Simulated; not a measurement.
# Ga(001) (Cmcm bulk, slab 13 Å thick): what a tunnelling microscope would see

The task: relax Ga(001) (Cmcm bulk, slab 13 Å thick) and compute the vacuum tail of its states by energy, as an STM tip samples it.

Program: an electronic-structure code. Level of theory: DFT PBEsol, scalar-relativistic, plane waves, PAW. These are calculated values, not measurements.

### Step 1. The starting structure

It takes space group Amm2 (No. 38, orthorhombic). The conventional cell has a = 29.680 Å, b = 2.900 Å, c = 8.130 Å, α = 90.00°, β = 90.00°, γ = 90.00°. Ga (site symmetry m) has 5 Ga at 2.68 to 2.90 Å in its first shell of neighbours. Around Ga (site symmetry m) lie 8 Ga at 2.68 to 2.90 Å. Ga (site symmetry mm2) is surrounded by 8 Ga at 2.68 to 2.90 Å.

Structure file:

```
Ga
1.0
     2.90000    0.00000    0.00000
    -1.45000    4.06500    0.00000
     0.00000    0.00000   29.68000
Ga
9
Cartesian
  0.0000 1.0813 8.5000
  1.4500 2.9837 10.0850
  0.0000 1.0813 11.6700
  1.4500 2.9837 13.2550
  0.0000 1.0813 14.8400
  1.4500 2.9837 16.4250
  0.0000 1.0813 18.0100
  1.4500 2.9837 19.5950
  0.0000 1.0813 21.1800
```

Slab cut from the bulk at the bulk's listed lattice constants, lower half held.

### Step 2. Relaxing the atoms

input.yaml reads:

```yaml
crystal:
  lattice:
    - [2.9, 0.0, 0.0]
    - [-1.45, 4.065, 0.0]
    - [0.0, 0.0, 29.6799998208]
  atoms:
    - { symbol: Ga, position: [0.133, 0.266, 0.2863881419] }
    - { symbol: Ga, position: [0.867, 0.734, 0.3397911064] }
    - { symbol: Ga, position: [0.133, 0.266, 0.3931940709] }
    - { symbol: Ga, position: [0.867, 0.734, 0.4465970355] }
    - { symbol: Ga, position: [0.133, 0.266, 0.5] }
    - { symbol: Ga, position: [0.867, 0.734, 0.5534029645] }
    - { symbol: Ga, position: [0.133, 0.266, 0.6068059291] }
    - { symbol: Ga, position: [0.867, 0.734, 0.6602088936] }
    - { symbol: Ga, position: [0.133, 0.266, 0.7136118581] }
basis:
  ecutwfc: 420.0
  fft_grid_basis: typed
kpoints:
  mp_grid: { grid: [9, 6, 1] }
hamiltonian:
  xc: pbesol
  pseudopotentials: { kind: paw }
scf:
  occupations: { method: gaussian, width: 0.1 }
output:
  forces: true
  eigenvalues: true
efield:
  axis: 3
  dipole_correction: true
  ramp_width: 0.04
relax:
  adjacent_minimum: "off"
  f_tol: 0.04
  max_steps: 40
  constraints: [{ sites: [0, 1, 2, 3] }]
```

Started as:

```bash
> dft run input.yaml --threads 1 --pin off --max-ram 2211MiB --backend cpu --events-out ev --progress --plain --runs-dir out
```

What it wrote:

```text
Warning: crystal.symmetry: narrowed to the stabiliser of the k-point mesh — unitary ops 2 → 1; excluded 1 operation that carries a point of the 9×6×1 mesh (shift [0, 0, 0]) off the mesh (the run samples exactly the mesh kpoints.mp_grid names, as under crystal.symmetry.detect: false, and its converged state has the mesh's symmetry, not the crystal's; ε∞, the Born charges and the force constants of a linear response (`dielectric:` by the response, `phonons.method: dfpt`) are averaged over those of the crystal's operations that the state keeps within a tolerance, where `mesh_tensors`, `unaveraged_element` or `gamma_mean_max_change_ev_ang2` stands beside them; a row that `dielectric.field_direction` solves alone is averaged likewise, with nothing beside; a Γ-centred mesh of equal divisions is mapped onto itself by every operation and keeps the whole group, as does a half-shifted one under kpoints.further_shifts: images)
Warning: RAYON_NUM_THREADS=1 ignored (pool sized by the plan → 1); use --threads N
Engine: dft, aarch64-unknown-linux-gnu
Pseudopotentials: kind: paw
Pseudopotential: Ga, paw, valence charge 13, recommended cutoff 420 eV (normal), Ga.paw
Functional definition: PBEsol
  exchange = pbesol_x
  correlation = pbesol_c
Crystal: 9 atoms, lattice volume = 349.883 Å³
Basis set: ecut = 420 eV, 6815 PW (Γ), exchange–correlation on 40×60×400 points (8 copies of the dense FFT grid, shifted against one another)
Bands: 71, of which v1, the nominal top of the filled ones, is band 59 counted from 1 (58 counted from 0)
Symmetry: 1 space group operations
k-points: 28 of 54 (time reversal used)
Non-local potential: Ga, projectors of the file, l = 0: 2, l = 1: 2, l = 2: 3, l = 3: 1
PAW form: soft (Blöchl's): semilocal exchange-correlation on the pseudo side does not see the compensation charge
PAW frozen core: Ga, regenerated for the run's functional, and the local potential with it (the file was generated under x = pbe(κ = 0.804, μ = 0.2195149727645171), c = pbe(β = 0.06672455060314922))
PAW one-centre angular grid: Ga, 590 points (default); XC on 64 Gauss nodes
Initial density: superposition of atomic densities (neutral atoms: chi_scale 0, normalization atom), corrected by the library's trained network
Initial wavefunctions: pseudopotential atomic-orbital guess
Functional: x = pbesol(κ = 0.804, μ = 0.12345679012345678), c = pbesol(β = 0.046)
SCF iter   1: F=—  HF=-33687.648896 eV  |F-HF|=—  |Δ(HF+E_count)|=         —  Δρ=1.76e-3  dr2=3.78e-2  ethr=1.77e-3  p=0.000 e·Å  D=7.00e-14 V/Å  ΔV_dip=-0.00 eV  dr2_dipole=6.59e-8  V_vac-E_F(+/−)=4.15/4.15 eV  ⟨swp⟩=6.9  Hψ=7074  notcnv=0  defer=18
efield: sawtooth ramp at fractional position 0.9800 (placed from the atoms, in the widest stretch of the axis that holds none; the zero of the levels goes with the place), width 0.0400; the density the first Hamiltonian is built on has a dipole p = 0.000 e·Å; the dipole correction subtracts the counter field D = 7.00e-14 V/Å, which shifts the + side's vacuum level by -0.00 eV against the − side's; the planar-averaged density in the ramp window peaks in size at 7.2e-6 e/Å³
preconditioner: auto → LDOS  [metal: Δε(μ)=0.041 eV  Ē_g=15.334 eV  σ=0.100 eV  W_gap=0.23  n_scr=50 (ndim 8)  ℏωp=21.5 eV  f_vac=0.475  D(μ)=2.69/eV (n_scr^D=10)  β→1.0]
SCF iter   2: F=—  HF=-33687.639691 eV  |F-HF|=—  |Δ(HF+E_count)|=   9.21e-3  Δρ=1.08e-3  dr2=9.63e-3  ethr=3.23e-5  p=-0.000 e·Å  D=-1.81e-6 V/Å  ΔV_dip=0.00 eV  dr2_dipole=3.25e-8  V_vac-E_F(+/−)=4.00/4.00 eV  ⟨swp⟩=2.0  Hψ=4085  notcnv=0  defer=102
SCF iter   3: F=—  HF=-33687.637069 eV  |F-HF|=—  |Δ(HF+E_count)|=   2.62e-3  Δρ=5.53e-4  dr2=7.33e-4  ethr=8.23e-6  p=-0.000 e·Å  D=-5.05e-7 V/Å  ΔV_dip=0.00 eV  dr2_dipole=4.66e-8  V_vac-E_F(+/−)=4.02/4.02 eV  ⟨swp⟩=2.0  Hψ=3480  notcnv=0  defer=102
SCF iter   4: F=—  HF=-33687.636696 eV  |F-HF|=—  |Δ(HF+E_count)|=   3.73e-4  Δρ=1.02e-4  dr2=7.01e-5  ethr=6.27e-7  p=-0.000 e·Å  D=-3.14e-7 V/Å  ΔV_dip=0.00 eV  dr2_dipole=1.09e-10  V_vac-E_F(+/−)=4.01/4.01 eV  ⟨swp⟩=2.0  Hψ=3491  notcnv=0  defer=101
iter 5 did not close the SCF: its close was put off for the readings that it lacked (scf_convergence_deferred on its scf_iter line)
SCF iter   5: F=-33687.636670 eV  HF=-33687.636668 eV  |F-HF|=2.14e-6  |Δ(HF+E_count)|=   2.74e-5  Δρ=2.23e-5  dr2=2.07e-6  ethr=5.99e-8  p=-0.000 e·Å  D=-1.55e-7 V/Å  ΔV_dip=0.00 eV  dr2_dipole=6.33e-11  V_vac-E_F(+/−)=4.00/4.00 eV  ⟨swp⟩=2.2  Hψ=3794  notcnv=0  defer=101
SCF iter   6: F=-33687.636670 eV  HF=-33687.636670 eV  |F-HF|=1.14e-7  |Δ(HF+E_count)|=   2.09e-6  Δρ=7.31e-6  dr2=2.83e-7  ethr=1.77e-9  p=0.000 e·Å  D=6.45e-8 V/Å  ΔV_dip=-0.00 eV  dr2_dipole=7.28e-13  V_vac-E_F(+/−)=4.00/4.00 eV  ⟨swp⟩=10.7  Hψ=8891  notcnv=0
SCF 1 converged in 6 iterations: F = -33687.636670 eV  dr2 = 2.83e-7
relax step   1: F+E_penalty+E_count = -33687.63667038 eV  Δ(F+E_penalty+E_count) = +0.000e0 eV  max|allowed force component| = 3.028e-1 eV/Å  Δτ_max = 0.0000 Å  (6 SCF iters, dr2 threshold 4.00e-5 eV, accepted)
[... 15 lines left out ...]
relax step   2: F+E_penalty+E_count = -33687.66905309 eV  Δ(F+E_penalty+E_count) = -3.238e-2 eV  max|allowed force component| = 1.624e-1 eV/Å  Δτ_max = 0.1909 Å  (7 SCF iters, dr2 threshold 5.73e-6 eV, accepted)
[... 10 lines left out ...]
relax step   3: F+E_penalty+E_count = -33687.67550128 eV  Δ(F+E_penalty+E_count) = -6.448e-3 eV  max|allowed force component| = 7.468e-2 eV/Å  Δτ_max = 0.0481 Å  (6 SCF iters, dr2 threshold 1.65e-6 eV, accepted)
[... 8 lines left out ...]
relax step   4: F+E_penalty+E_count = -33687.67672351 eV  Δ(F+E_penalty+E_count) = -1.222e-3 eV  max|allowed force component| = 2.823e-2 eV/Å  Δτ_max = 0.0273 Å  (5 SCF iters, accepted)
SCF converged after 5 iterations
Free energy (F): -33687.676724 eV
Harris-Foulkes:  -33687.676723 eV  (|F-HF|=7.43e-8)
Internal energy: -33687.661624 eV  (E = F + TS)
E sigma→0 (E₀):  -33687.669174 eV
Entropy (-TS):   -0.015100 eV (-1.678 meV/atom)
Fermi energy:    2.589808 eV
Dipole field:    D = -0.001842 V/Å  (p = -0.003562 e·Å, saw-weighted, corrected)
Work function:   Φ+ = 4.0845 eV   Φ− = 4.0298 eV
Levels:          The Fermi level and band energies are counted from a zero that moves with the ramp; work functions are not
--- Per-component energies (eV) ---
  E_band       = -1160.430584
  E_kinetic    = 1032.802226
  E_local      = -158524.180650  (includes V_loc(G=0)·N_el)
  E_nonlocal   = 3809.970149
  E_hartree    = 78347.478587
  E_xc         = -618.236412
  E_vxc        = -523.041868  (∫ρ·V_xc dr)
  E_paw        = -17515.773572  (= ΣΔE_a)
  E_vpaw       = -3650.920633  (= ΣTr[D̂ρ^β])
  E_aug_tail   = -0.001075  (compensation charges beyond the density's cutoff)
  E_efield     = 0.000003  (sawtooth field / dipole correction)
  E_vefield    = -0.000659  (∫n·V_field dr)
  E_ewald      = 59772.512319
  E_core_change = 7.766800  (= ΣΔE_core)
  E_smearing   = -0.015100  (= −TS)
  E_closure    = -0.000000  (closes the sum)
  Σ components = -33687.676724   (vs F -33687.676724, Δ=0.00e0)
--- Forces (eV/Å), atoms counted from 1 ---
  atom   1  Ga     0.00001039     0.05618605     0.28618358
  atom   2  Ga     0.00610040    -0.15469981    -0.05341014
  atom   3  Ga    -0.00762392     0.18364911    -0.12004190
  atom   4  Ga     0.00170664    -0.09300111    -0.11661589
  atom   5  Ga     0.00028575     0.00154933     0.00287416
  atom   6  Ga    -0.00114066     0.00365341     0.01233975
  atom   7  Ga    -0.00246171     0.00350851    -0.01618194
  atom   8  Ga     0.00355077     0.00349484     0.02822845
  atom   9  Ga    -0.00042792    -0.00434600    -0.02339920
  max |Σ_I F_I| component: 2.31e-5 eV/Å
--- Band table (eV; the first three rows and the last of 28) ---
  k-point 0: bands = ["-12.6052", "-12.6012", "-12.5825", "-12.5654", "-12.5573", "-12.5247", "-12.5195", "-12.5105", "-12.4939", "-12.4672", "-12.4537", "-12.4247", "-12.4215", "-12.4193", "-12.4171", "-12.3756", "-12.3741", "-12.3676", "-12.3652", "-12.3388", "-12.3317", "-12.3258", "-12.3244", "-12.2925", "-12.2903", "-12.2789", "-12.2680", "-12.2486", "-12.2330", "-12.2325", "-12.2236", "-12.2228", "-12.2055", "-12.1964", "-12.1883", "-12.1709", "-12.1703", "-12.1642", "-12.1493", "-12.1410", "-12.1142", "-12.1127", "-12.1029", "-12.0978", "-12.0627", "-8.5691", "-8.1175", "-7.2221", "-6.0874", "-4.6336", "-3.0048", "-1.3046", "0.2461", "0.4644", "0.8988", "0.9577", "1.9280", "2.5695", "3.1231", "3.1354", "3.3197", "4.1558", "4.5857", "4.6656", "5.6272", "6.4773", "6.5137", "6.6354", "7.4075", "7.4209", "8.3995"]
[... 3 lines left out ...]
--- Relaxed structure (4 steps of the walk, 4 accepted, 0 SCFs on fresh bases) ---
  F+E_penalty+E_count = -33687.67672351 eV   max|allowed force component| = 2.823e-2 eV/Å
  atoms:
    - { symbol: Ga, position: [0.133, 0.266, 0.28638814190000006] }
    - { symbol: Ga, position: [0.867, 0.734, 0.33979110640000004] }
    - { symbol: Ga, position: [0.133, 0.266, 0.3931940709000001] }
    - { symbol: Ga, position: [0.867, 0.734, 0.4465970355000001] }
    - { symbol: Ga, position: [0.1376737092669365, 0.27544941725154093, 0.5005963449389835] }
    - { symbol: Ga, position: [0.868744739016802, 0.7392936821900705, 0.5554781799349812] }
    - { symbol: Ga, position: [0.13810702437086714, 0.28115934867546427, 0.6079527317793352] }
    - { symbol: Ga, position: [0.8706153300123407, 0.735549624697091, 0.6600836164695394] }
    - { symbol: Ga, position: [0.13949176616577666, 0.27634968927628306, 0.7089820856654663] }
```

It took 9.6 min on 1 thread of Arm Neoverse N1, shared host; peak memory 0.77 GiB.

The steps of the relaxation:

```
step  energy from step 1 (eV/cell)  largest force component (eV/Å)
   1                        0.0000                          0.3028
   2                       -0.0324                          0.1624
   3                       -0.0388                          0.0747
   4                       -0.0401                          0.0282
```

Step 1 is the start.

A dipole layer in the vacuum cancels the field that periodic copies would set up if the slab's two faces differ.

Atoms 1, 2, 3, 4, counted from 1, stay fixed.

This gives work function 4.08 eV (top face), 4.03 eV (bottom face).

(Continued in part 2 of 2.)
